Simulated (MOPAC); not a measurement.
# CBr3F (SMILES FC(Br)(Br)Br) at PM6-ORG

Aim: a structure relaxation of CBr3F. 

Program for the calculation: MOPAC 23.2.5.

7 further runs of the same task are left out: 7 set aside as unsound or not needed.

**What was measured.**

Active Thermochemical Tables quotes, for the gas at 298.15 K: heat of formation -31.6 kcal/mol.

How close the calculation comes is told below.

### Step 1. The structure to begin with

CBr3F: 5 atoms, total charge 0, spin state singlet. SMILES: `FC(Br)(Br)Br`. All atoms were displaced at random from a relaxed shape. The run starts from this shape.

Bond lengths: F1–C2 1.316 Å, C2–Br3 1.988 Å, C2–Br4 1.950 Å, C2–Br5 1.952 Å. Angles: F1–C2–Br3 109.7°, F1–C2–Br4 109.9°, F1–C2–Br5 107.2°, Br3–C2–Br4 110.7°, Br3–C2–Br5 108.8°, Br4–C2–Br5 110.5°.

### Step 2. A geometry optimisation at PM6-ORG

Contents of input.mop:

```
MULLIK DISP EF CYCLES=300 GRADIENTS GNORM=0.02 PM6-ORG AUX(PRECISION=9) THREADS=1
CBr3F charge 0
FC(Br)(Br)Br
F      1.212503 1    -0.768646 1     0.070073 1
C      0.094081 1    -0.079888 1    -0.003205 1
Br    -0.997284 1    -0.397790 1     1.627995 1
Br    -0.895348 1    -0.591216 1    -1.604139 1
Br     0.582051 1     1.808395 1    -0.076227 1
```

Run with:

```bash
$ mopac input.mop
```

input.out:

```text
MOPAC v23.2.5
PM6-ORG CALCULATION RESULTS
[...]
 *  GNORM      - EXIT WHEN GRADIENT NORM DROPS BELOW 0.020
[...]
           Empirical Formula: C F Br3  =     5 atoms
      MOLECULAR POINT GROUP   :   Cs
[...]
 CYCLE:     1 TIME:   0.016 TIME LEFT:  2.00D  GRAD.:    39.409 HEAT: -36.49274
[...]
 CYCLE:    15 TIME:   0.000 TIME LEFT:  2.00D  GRAD.:     0.017 HEAT: -37.35292
[...]
     SCF FIELD WAS ACHIEVED
[...]
                              SUM =        -37.35292 KCAL/MOL = FINAL HEAT OF FORMATION
          TOTAL ENERGY            =      -1309.37848 EV
          ELECTRONIC ENERGY       =      -3404.63766 EV
          CORE-CORE REPULSION     =       2095.25919 EV
          COSMO AREA              =        136.96 SQUARE ANGSTROMS
          COSMO VOLUME            =        132.39 CUBIC ANGSTROMS
          GRADIENT NORM           =          0.01724          =       0.00771 PER ATOM
          IONIZATION POTENTIAL    =         10.702658 EV
          HOMO LUMO ENERGIES (EV) =        -10.703 -2.033
          NO. OF FILLED LEVELS    =         16
          MOLECULAR WEIGHT        =        270.7214         POINT GROUP:  C3v
[...]
                             CARTESIAN COORDINATES
   1    F        1.178350800    -0.779116579     0.084870555
   2    C        0.060823706    -0.048401530     0.010726078
   3   Br       -0.982459130    -0.412313499     1.612972903
   4   Br       -0.890343474    -0.597274206    -1.596150284
   5   Br        0.591768758     1.821874712    -0.081810280
           Empirical Formula: C F Br3  =     5 atoms
      MOLECULAR POINT GROUP   :   C3v
[...]
              NET ATOMIC CHARGES AND DIPOLE CONTRIBUTIONS
  ATOM NO.   TYPE          CHARGE      No. of ELECS.   s-Pop       p-Pop       d-Pop
    1          F          -0.191347        7.1913     1.97859     5.21275
    2          C           0.314612        3.6854     1.15627     2.52912
    3         Br          -0.041064        7.0411     1.98910     5.04671     0.00526
    4         Br          -0.041064        7.0411     1.98910     5.04671     0.00526
    5         Br          -0.041137        7.0411     1.98910     5.04678     0.00526
 DIPOLE           X         Y         Z       TOTAL
 POINT-CHG.    -0.739     0.482    -0.049     0.883
 HYBRID         0.279    -0.183     0.019     0.334
 SUM           -0.459     0.299    -0.030     0.549
[...]
 * JOB ENDED NORMALLY *
[...]
```

Wall time 0.1 s (1 thread of Arm Neoverse V1, shared host).

The path in brief:

| step | energy from the first frame kept (eV) | largest force (eV/Å) |
| --- | --- | --- |
| 0 | 0.0000 | 1.3409 |
| 1 | -0.0197 | 1.0093 |
| 2 | -0.0268 | 0.3643 |
| 3 | -0.0321 | 0.3344 |
| 4 | -0.0337 | 0.2209 |
| 5 | -0.0362 | 0.1642 |
| 6 | -0.0369 | 0.0357 |
| 7 | -0.0372 | 0.0234 |
| 8 | -0.0373 | 0.0121 |
| 9 | -0.0373 | 0.0089 |
| 10 | -0.0373 | 0.0059 |
| 11 | -0.0373 | 0.0028 |
| 12 | -0.0373 | 0.0016 |
| 13 | -0.0373 | 0.0008 |
| 14 | -0.0373 | 0.0004 |

After the run. Bond lengths: F1–C2 1.337 Å, C2–Br3 1.946 Å, C2–Br4 1.946 Å, C2–Br5 1.946 Å. Angles: F1–C2–Br3 107.5°, F1–C2–Br4 107.5°, F1–C2–Br5 107.4°, Br3–C2–Br4 111.4°, Br3–C2–Br5 111.4°, Br4–C2–Br5 111.4°.

### Step 3. Results

Level: PM6-ORG.

| quantity | value |
| --- | --- |
| total energy at the end | -48.11877 Eh |
| dipole moment | 0.55 D |
| HOMO energy | -10.70 eV |
| LUMO energy | -2.03 eV |
| HOMO–LUMO gap | 8.67 eV |
| dispersion energy | -55.46 kJ/mol |
| heat of formation | -37.4 kcal/mol |

**Reading.** At the final geometry: Bond lengths: F1–C2 1.337 Å, C2–Br3 1.946 Å, C2–Br4 1.946 Å, C2–Br5 1.946 Å. Angles: F1–C2–Br3 107.5°, F1–C2–Br4 107.5°, F1–C2–Br5 107.4°, Br3–C2–Br4 111.4°, Br3–C2–Br5 111.4°, Br4–C2–Br5 111.4°. The optimisation took 14 steps and changed the energy by -0.037 eV. Mulliken charges run from -0.20 on F1 to +0.16 on C2. The measured heat of formation at 298 K is -31.6 kcal/mol (Active Thermochemical Tables); the method is off by -5.7 kcal/mol.
